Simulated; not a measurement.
# CO on a Si(100) slab cut from the P6_3/mmc phase: a probe moved over the surface at fixed height, part 2 of 4

How does the energy of CO on a Si(100) slab cut from the P6_3/mmc phase (16 atoms of substrate and one adsorbate in a 2 × 1 cell) change over two coordinates at once? A grid of runs gives the map.

DFT PBE+D3(BJ), scalar-relativistic, plane waves, PAW. Earlier steps stand in the parts before.

## Step 5: Changed: n_extra_bands 4

The input, input.yaml:

```yaml
crystal:
  lattice:
    - [7.6310340394, 0.0, 0.0]
    - [0.0, 6.3129357895, 0.0]
    - [0.0, 0.0, 23.3818711397]
  atoms:
    - { symbol: Si, position: [0.0, 0.9369021388, 0.1710727074] }
    - { symbol: Si, position: [0.5, 0.9369021388, 0.1710727074] }
    - { symbol: Si, position: [0.0, 0.5630978612, 0.1710727074] }
    - { symbol: Si, position: [0.5, 0.5630978612, 0.1710727074] }
    - { symbol: Si, position: [0.25, 0.4369021388, 0.2181794972] }
    - { symbol: Si, position: [0.75, 0.4369021388, 0.2181794972] }
    - { symbol: Si, position: [0.25, 0.0630978612, 0.2181794972] }
    - { symbol: Si, position: [0.75, 0.0630978612, 0.2181794972] }
    - { symbol: Si, position: [0.25, 0.9332664454, 0.3129675409] }
    - { symbol: Si, position: [0.75, 0.9332664454, 0.3129675409] }
    - { symbol: Si, position: [0.25, 0.5667335546, 0.3129675409] }
    - { symbol: Si, position: [0.75, 0.5667335546, 0.3129675409] }
    - { symbol: Si, position: [0.0, 0.4266292815, 0.3520621207] }
    - { symbol: Si, position: [0.5, 0.4266292815, 0.3520621207] }
    - { symbol: Si, position: [0.0, 0.0733707185, 0.3520621207] }
    - { symbol: Si, position: [0.5, 0.0733707185, 0.3520621207] }
    - { symbol: O, position: [0.0, 0.9266292815, 0.497473922] }
    - { symbol: C, position: [0.0, 0.9266292815, 0.5466573254] }
basis:
  ecutwfc: 420
kpoints:
  mp_grid: { grid: [4, 4, 1] }
hamiltonian:
  xc: pbe
  pseudopotentials: { kind: paw, paw: { folder: soft_1 } }
  dispersion: d3bj
scf:
  occupations: { method: gaussian, width: 0.05 }
  n_extra_bands: 4
output:
  forces: true
  eigenvalues: true
efield:
  axis: 3
  dipole_correction: true
  ramp_width: 0.04
```

Command:

```bash
$ dft run input.yaml --threads 1 --pin off --max-ram 3072MiB --backend cpu --events-out ev --progress --plain --runs-dir out
```

What it wrote:

```text
Warning: RAYON_NUM_THREADS=1 ignored (pool sized by the plan → 1); use --threads N
scf.n_extra_bands = 4 over 37 filled bands (N_el = 74.0): the run solves 41 bands
Engine: dft, aarch64-unknown-linux-gnu
Pseudopotentials: kind: paw
Pseudopotential: Si, paw, valence charge 4, recommended cutoff 420 eV (normal), <dir>
Pseudopotential: O, paw, valence charge 6, recommended cutoff 420 eV (normal), <dir>
Pseudopotential: C, paw, valence charge 4, recommended cutoff 420 eV (normal), <dir>
Functional definition: PBE
  parameter kappa = 0.804
  parameter beta = 0.06672455060314922
  exchange = pbe_x(kappa = kappa, mu = beta*pi^2/3)
  correlation = pbe_c(beta = beta)
Crystal: 18 atoms, lattice volume = 1126.404 Å³
Basis set: ecut = 420 eV, 22067 PW (Γ), exchange–correlation on 108×90×320 points (8 copies of the dense FFT grid, shifted against one another)
Bands: 41, of which v1, the nominal top of the filled ones, is band 37 counted from 1 (36 counted from 0)
Symmetry: 2 space group operations
Space group: Pm (ITA 6), of the structure as read, at distance tolerance 1.0e-4 Å
k-points: 9 of 16 (time reversal used)
Non-local potential: Si, projectors of the file, l = 0: 2, l = 1: 2, l = 2: 1
Non-local potential: O, projectors of the file, l = 0: 2, l = 1: 2, l = 2: 1
Non-local potential: C, projectors of the file, l = 0: 2, l = 1: 2, l = 2: 1
PAW form: soft (Blöchl's): semilocal exchange-correlation on the pseudo side does not see the compensation charge
PAW one-centre angular grid: Si, 110 points (default); XC on 64 Gauss nodes
PAW one-centre angular grid: O, 110 points (default); XC on 64 Gauss nodes
PAW one-centre angular grid: C, 110 points (default); XC on 64 Gauss nodes
Initial wavefunctions: pseudopotential atomic-orbital guess
Functional: x = pbe(κ = 0.804, μ = 0.2195149727645171), c = pbe(β = 0.06672455060314922)
SCF iter   1: F=—  HF=-10989.011176 eV  |F-HF|=—  |Δ(HF+E_count)|=         —  Δρ=3.01e-2  dr2=1.23e1  ethr=3.10e-3  p=-0.000 e·Å  D=-2.09e-7 V/Å  ΔV_dip=0.00 eV  dr2_dipole=9.51e-4  V_vac-E_F(+/−)=6.14/6.14 eV  ⟨swp⟩=10.7  Hψ=2398  notcnv=0
efield: sawtooth ramp at fractional position 0.8389 (placed from the atoms, in the widest stretch of the axis that holds none; the zero of the levels goes with the place), width 0.0400; the density the first Hamiltonian is built on has a dipole p = -0.000 e·Å; the dipole correction subtracts the counter field D = -2.09e-7 V/Å, which shifts the + side's vacuum level by +0.00 eV against the − side's; the planar-averaged density in the ramp window peaks in size at 2.7e-7 e/Å³
preconditioner: auto → LDOS  [metal: Δε(μ)=0.077 eV  Ē_g=6.240 eV  σ=0.050 eV  W_gap=0.49  n_scr=102 (ndim 8)  ℏωp=9.4 eV  f_vac=0.570  D(μ)=4.24/eV (n_scr^D=8)  β→1.0]
SCF iter   2: F=—  HF=-10988.482966 eV  |F-HF|=—  |Δ(HF+E_count)|=   5.28e-1  Δρ=3.36e-2  dr2=1.34e1  ethr=3.10e-3  p=0.261 e·Å  D=4.19e-2 V/Å  ΔV_dip=-0.98 eV  dr2_dipole=3.71e-1  V_vac-E_F(+/−)=3.58/4.56 eV  ⟨swp⟩=4.4  Hψ=1225  notcnv=0
SCF iter   3: F=—  HF=-10987.564980 eV  |F-HF|=—  |Δ(HF+E_count)|=   9.18e-1  Δρ=2.51e-2  dr2=7.34e0  ethr=3.10e-3  p=-0.216 e·Å  D=-3.47e-2 V/Å  ΔV_dip=0.81 eV  dr2_dipole=4.07e-2  V_vac-E_F(+/−)=5.93/5.12 eV  ⟨swp⟩=4.0  Hψ=1257  notcnv=0  defer=1
SCF iter   4: F=—  HF=-10986.053488 eV  |F-HF|=—  |Δ(HF+E_count)|=    1.51e0  Δρ=8.93e-3  dr2=1.07e0  ethr=3.10e-3  p=-0.080 e·Å  D=-1.29e-2 V/Å  ΔV_dip=0.30 eV  dr2_dipole=1.67e-2  V_vac-E_F(+/−)=5.26/4.96 eV  ⟨swp⟩=2.0  Hψ=646  notcnv=0  defer=1
SCF iter   5: F=—  HF=-10985.825033 eV  |F-HF|=—  |Δ(HF+E_count)|=   2.28e-1  Δρ=1.75e-3  dr2=4.46e-2  ethr=1.45e-3  p=0.004 e·Å  D=6.77e-4 V/Å  ΔV_dip=-0.02 eV  dr2_dipole=2.81e-4  V_vac-E_F(+/−)=4.80/4.81 eV  ⟨swp⟩=2.0  Hψ=666  notcnv=0  defer=1
SCF iter   6: F=—  HF=-10985.821647 eV  |F-HF|=—  |Δ(HF+E_count)|=   3.39e-3  Δρ=2.62e-4  dr2=2.00e-3  ethr=6.02e-5  p=0.021 e·Å  D=3.43e-3 V/Å  ΔV_dip=-0.08 eV  dr2_dipole=6.14e-7  V_vac-E_F(+/−)=4.67/4.75 eV  ⟨swp⟩=3.0  Hψ=767  notcnv=0  defer=1
SCF iter   7: F=—  HF=-10985.821756 eV  |F-HF|=—  |Δ(HF+E_count)|=   1.09e-4  Δρ=1.28e-4  dr2=3.15e-4  ethr=2.70e-6  p=0.021 e·Å  D=3.43e-3 V/Å  ΔV_dip=-0.08 eV  dr2_dipole=1.64e-6  V_vac-E_F(+/−)=4.66/4.74 eV  ⟨swp⟩=2.2  Hψ=664  notcnv=0  defer=1
SCF iter   8: F=—  HF=-10985.821768 eV  |F-HF|=—  |Δ(HF+E_count)|=   1.18e-5  Δρ=3.53e-5  dr2=2.94e-5  ethr=4.25e-7  p=0.020 e·Å  D=3.14e-3 V/Å  ΔV_dip=-0.07 eV  dr2_dipole=6.33e-10  V_vac-E_F(+/−)=4.66/4.73 eV  ⟨swp⟩=2.0  Hψ=699  notcnv=0  defer=1
SCF iter   9: F=—  HF=-10985.821733 eV  |F-HF|=—  |Δ(HF+E_count)|=   3.44e-5  Δρ=1.79e-5  dr2=1.20e-5  ethr=3.98e-8  p=0.019 e·Å  D=3.03e-3 V/Å  ΔV_dip=-0.07 eV  dr2_dipole=1.08e-8  V_vac-E_F(+/−)=4.66/4.73 eV  ⟨swp⟩=2.7  Hψ=840  notcnv=0  defer=1
SCF iter  10: F=—  HF=-10985.821732 eV  |F-HF|=—  |Δ(HF+E_count)|=   1.11e-6  Δρ=4.76e-6  dr2=4.81e-7  ethr=1.62e-8  p=0.019 e·Å  D=3.00e-3 V/Å  ΔV_dip=-0.07 eV  dr2_dipole=4.26e-9  V_vac-E_F(+/−)=4.66/4.73 eV  ⟨swp⟩=2.0  Hψ=632  notcnv=0  defer=1
SCF iter  11: F=-10985.821732 eV  HF=-10985.821732 eV  |F-HF|=3.13e-8  |Δ(HF+E_count)|=   3.08e-7  Δρ=1.63e-6  dr2=5.38e-8  ethr=1.35e-10  p=0.019 e·Å  D=3.00e-3 V/Å  ΔV_dip=-0.07 eV  dr2_dipole=3.75e-11  V_vac-E_F(+/−)=4.66/4.73 eV  ⟨swp⟩=11.1  Hψ=2150  notcnv=0
SCF 1 converged in 11 iterations: F = -10985.821732 eV  dr2 = 5.38e-8
SCF converged after 11 iterations
Free energy (F): -10985.821732 eV
Harris-Foulkes:  -10985.821732 eV  (|F-HF|=3.13e-8)
Internal energy: -10985.817136 eV  (E = F + TS)
E sigma→0 (E₀):  -10985.819434 eV
Entropy (-TS):   -0.004597 eV (-0.255 meV/atom)
Fermi energy:    -1.374106 eV
Dipole field:    D = 0.002993 V/Å  (p = 0.018632 e·Å, saw-weighted, corrected)
Work function:   Φ+ = 4.6579 eV   Φ− = 4.7279 eV
Levels:          The Fermi level and band energies are counted from a zero that moves with the ramp; work functions are not
--- Per-component energies (eV) ---
  E_band       = -516.727437
  E_kinetic    = 881.345284
  E_local      = -17490.421724  (includes V_loc(G=0)·N_el)
  E_nonlocal   = 444.627252
  E_hartree    = 8307.971277
  E_xc         = -1008.618256
  E_vxc        = -894.528069  (∫ρ·V_xc dr)
  E_paw        = -8445.345789  (= ΣΔE_a)
  E_vpaw       = -74.015196  (= ΣTr[D̂ρ^β])
  E_aug_tail   = 0.001394  (compensation charges beyond the density's cutoff)
  E_efield     = 0.000028  (sawtooth field / dipole correction)
  E_vefield    = 0.316118  (∫n·V_field dr)
  E_ewald      = 6328.878836
  E_disp       = -4.255438  (pairwise vdW)
  E_smearing   = -0.004597  (= −TS)
  E_closure    = 0.000000  (closes the sum)
  Σ components = -10985.821732   (vs F -10985.821732, Δ=0.00e0)
--- Forces (eV/Å), atoms counted from 1 ---
  atom   1  Si     0.00000000    -0.78037421     0.62108044
  atom   2  Si     0.00000000    -0.78198042     0.61591661
  atom   3  Si     0.00000000     0.77877559     0.62151091
  atom   4  Si     0.00000000     0.78526939     0.63187484
  atom   5  Si     0.00107093     0.01646931    -0.59181598
  atom   6  Si    -0.00107093     0.01646931    -0.59181598
  atom   7  Si    -0.00533378    -0.01342324    -0.58667039
  atom   8  Si     0.00533378    -0.01342324    -0.58667039
  atom   9  Si    -0.00037894    -0.00679036     0.00365832
  atom  10  Si     0.00037894    -0.00679036     0.00365832
  atom  11  Si    -0.00316800    -0.00410714    -0.00536705
  atom  12  Si     0.00316800    -0.00410714    -0.00536705
  atom  13  Si     0.00000000    -0.06694619    -0.00398783
  atom  14  Si     0.00000000    -0.06874028    -0.02374555
  atom  15  Si     0.00000000     0.10056467    -0.09606247
  atom  16  Si     0.00000000     0.06885466    -0.01382245
  atom  17  O      0.00000000    -0.02614617     1.54597542
  atom  18  C      0.00000000     0.00642114    -1.53837884
  max |Σ_I F_I| component: 2.91e-5 eV/Å
--- Band table (eV; the first three rows and the last of 9) ---
  k-point 0: bands = ["-25.9284", "-13.0414", "-11.7270", "-11.3481", "-11.0718", "-10.6732", "-10.4219", "-9.7639", "-9.3671", "-9.2803", "-8.9474", "-8.6362", "-8.5604", "-8.5558", "-8.2075", "-7.7506", "-7.0960", "-6.7561", "-5.9715", "-5.7950", "-5.6610", "-5.3749", "-5.1879", "-4.8052", "-4.7301", "-4.0443", "-4.0222", "-3.8431", "-3.0492", "-3.0166", "-2.7209", "-2.6240", "-2.4161", "-2.2812", "-1.9784", "-1.4820", "-1.4429", "-1.3129", "-1.0931", "-0.1800", "0.0930"]
  k-point 1: bands = ["-25.9284", "-12.8390", "-11.5330", "-11.3440", "-11.1629", "-11.0679", "-10.3077", "-10.0689", "-9.8579", "-9.6772", "-8.7171", "-8.5613", "-8.5599", "-8.1222", "-7.8210", "-7.6171", "-7.3054", "-7.2995", "-5.9714", "-5.8478", "-5.0834", "-5.0345", "-4.7368", "-4.6079", "-4.1158", "-3.8782", "-3.5224", "-3.4363", "-3.4029", "-3.3398", "-2.8900", "-2.7722", "-2.4685", "-2.4500", "-2.1216", "-1.8273", "-1.5471", "-1.4228", "-1.0506", "-0.4301", "-0.0159"]
  k-point 2: bands = ["-25.9284", "-12.2821", "-12.2084", "-11.0841", "-10.9955", "-10.9001", "-10.7079", "-10.5354", "-10.1545", "-9.5975", "-8.5627", "-8.5604", "-8.3739", "-8.2375", "-8.0932", "-8.0331", "-6.9575", "-6.8485", "-5.9611", "-5.4186", "-5.3881", "-4.1230", "-4.0924", "-4.0544", "-3.7625", "-3.7229", "-3.7037", "-3.6726", "-3.4472", "-3.4044", "-3.3677", "-2.5667", "-2.4579", "-2.4128", "-2.3579", "-2.3450", "-1.8994", "-1.1425", "-0.9289", "-0.6383", "-0.3913"]
  k-point 8: bands = ["-25.9284", "-11.7448", "-11.7421", "-11.6889", "-11.6877", "-11.0698", "-10.5136", "-10.5112", "-10.3755", "-10.3743", "-8.5628", "-8.5605", "-7.4996", "-7.4994", "-7.3663", "-7.3657", "-6.1398", "-6.1383", "-6.0634", "-6.0621", "-5.9582", "-4.8384", "-4.8359", "-4.6428", "-4.6401", "-4.0312", "-4.0309", "-3.9004", "-3.9000", "-3.3863", "-3.3852", "-3.2814", "-3.2806", "-2.0406", "-2.0267", "-1.8371", "-1.8325", "-1.0947", "-1.0933", "-0.8558", "-0.8251"]
```

Wall time 47 s (1 thread of Arm Neoverse V2, shared host); peak memory 0.92 GiB.

| run | ending | energy change | gap (eV) | force (eV/Å) | cycles | time |
| --- | --- | --- | --- | --- | --- | --- |
| step 4 | converged | 0 | 0.00 | 1.55 | 11 | 55 s |
| variant | converged | 0.0 meV/atom | 0.00 | 1.55 | 11 | 47 s |

Energy and cycle count are those of the reference, so the change (band count) left the result and the number of cycles as they were.

## Step 6: Grid point (2/4, 2/4) of the map's two axes

The input, input.yaml:

```yaml
crystal:
  lattice:
    - [7.6310340394, 0.0, 0.0]
    - [0.0, 6.3129357895, 0.0]
    - [0.0, 0.0, 23.3818711397]
  atoms:
    - { symbol: Si, position: [0.0, 0.9369021388, 0.1710727074] }
    - { symbol: Si, position: [0.5, 0.9369021388, 0.1710727074] }
    - { symbol: Si, position: [0.0, 0.5630978612, 0.1710727074] }
    - { symbol: Si, position: [0.5, 0.5630978612, 0.1710727074] }
    - { symbol: Si, position: [0.25, 0.4369021388, 0.2181794972] }
    - { symbol: Si, position: [0.75, 0.4369021388, 0.2181794972] }
    - { symbol: Si, position: [0.25, 0.0630978612, 0.2181794972] }
    - { symbol: Si, position: [0.75, 0.0630978612, 0.2181794972] }
    - { symbol: Si, position: [0.25, 0.9332664454, 0.3129675409] }
    - { symbol: Si, position: [0.75, 0.9332664454, 0.3129675409] }
    - { symbol: Si, position: [0.25, 0.5667335546, 0.3129675409] }
    - { symbol: Si, position: [0.75, 0.5667335546, 0.3129675409] }
    - { symbol: Si, position: [0.0, 0.4266292815, 0.3520621207] }
    - { symbol: Si, position: [0.5, 0.4266292815, 0.3520621207] }
    - { symbol: Si, position: [0.0, 0.0733707185, 0.3520621207] }
    - { symbol: Si, position: [0.5, 0.0733707185, 0.3520621207] }
    - { symbol: O, position: [0.25, 0.9266292815, 0.497473922] }
    - { symbol: C, position: [0.25, 0.9266292815, 0.5466573254] }
basis:
  ecutwfc: 420
kpoints:
  mp_grid: { grid: [4, 4, 1] }
hamiltonian:
  xc: pbe
  pseudopotentials: { kind: paw, paw: { folder: soft_1 } }
  dispersion: d3bj
scf:
  occupations: { method: gaussian, width: 0.05 }
output:
  forces: true
  eigenvalues: true
efield:
  axis: 3
  dipole_correction: true
  ramp_width: 0.04
```

Command:

```bash
$ dft run input.yaml --threads 1 --pin off --max-ram 3072MiB --backend cpu --events-out ev --progress --plain --runs-dir out
```

What it wrote (excerpt; [...] marks lines left out):

```text
[...]
SCF converged after 11 iterations
Free energy (F): -10985.836766 eV
[...]
E sigma→0 (E₀):  -10985.834556 eV
Entropy (-TS):   -0.004420 eV (-0.246 meV/atom)
Fermi energy:    -1.395795 eV
Dipole field:    D = 0.000938 V/Å  (p = 0.005842 e·Å, saw-weighted, corrected)
Work function:   Φ+ = 4.7068 eV   Φ− = 4.7287 eV
[...]
  atom   2  Si     0.00155404    -0.78180100     0.62048090
  atom   3  Si     0.00131030     0.78207973     0.62443835
  atom   4  Si    -0.00131030     0.78207973     0.62443835
  atom   5  Si     0.00000000     0.01693420    -0.59066266
  atom   6  Si     0.00000000     0.01499345    -0.59176053
  atom   7  Si     0.00000000    -0.01489817    -0.58448499
  atom   8  Si     0.00000000    -0.01526610    -0.58820750
[...]
--- Band table (eV; the first three rows and the last of 9) ---
[...]
```

Wall time 55 s (1 thread of Arm Neoverse V2, shared host); peak memory 1 GiB.

This gives work function 4.71 eV (top face), 4.73 eV (bottom face); dipole along +c 0.006 e·Å per cell.

## Step 7: Grid point (0/4, 1/4) of the map's two axes

input.yaml, as its differences from that of step 6:

```diff
@@ -22,4 +22,4 @@
     - { symbol: Si, position: [0.5, 0.0733707185, 0.3520621207] }
-    - { symbol: O, position: [0.25, 0.9266292815, 0.497473922] }
-    - { symbol: C, position: [0.25, 0.9266292815, 0.5466573254] }
+    - { symbol: O, position: [0.0, 0.6766292815, 0.497473922] }
+    - { symbol: C, position: [0.0, 0.6766292815, 0.5466573254] }
 basis:
```

Command:

```bash
$ dft run input.yaml --threads 1 --pin off --max-ram 3072MiB --backend cpu --events-out ev --progress --plain --runs-dir out
```

What it wrote (excerpt; [...] marks lines left out):

```text
[...]
SCF converged after 11 iterations
Free energy (F): -10985.831843 eV
[...]
E sigma→0 (E₀):  -10985.829523 eV
Entropy (-TS):   -0.004640 eV (-0.258 meV/atom)
Fermi energy:    -1.388351 eV
Dipole field:    D = 0.001649 V/Å  (p = 0.010265 e·Å, saw-weighted, corrected)
Work function:   Φ+ = 4.6900 eV   Φ− = 4.7285 eV
[...]
  atom   2  Si     0.00000000    -0.78476697     0.62739155
  atom   3  Si     0.00000000     0.78179404     0.62157614
  atom   4  Si     0.00000000     0.78342882     0.62062741
  atom   5  Si    -0.00301557     0.01444467    -0.58782447
  atom   6  Si     0.00301557     0.01444467    -0.58782447
  atom   7  Si    -0.00026195    -0.01574223    -0.59040102
  atom   8  Si     0.00026195    -0.01574223    -0.59040102
[...]
--- Band table (eV; the first three rows and the last of 9) ---
[...]
```

Run time: 55 s. Hardware: 1 thread of Arm Neoverse V2, shared host; peak memory 1 GiB.

From the log: work function 4.69 eV (top face), 4.73 eV (bottom face); dipole along +c 0.010 e·Å per cell.

[end of part 2 of 4]
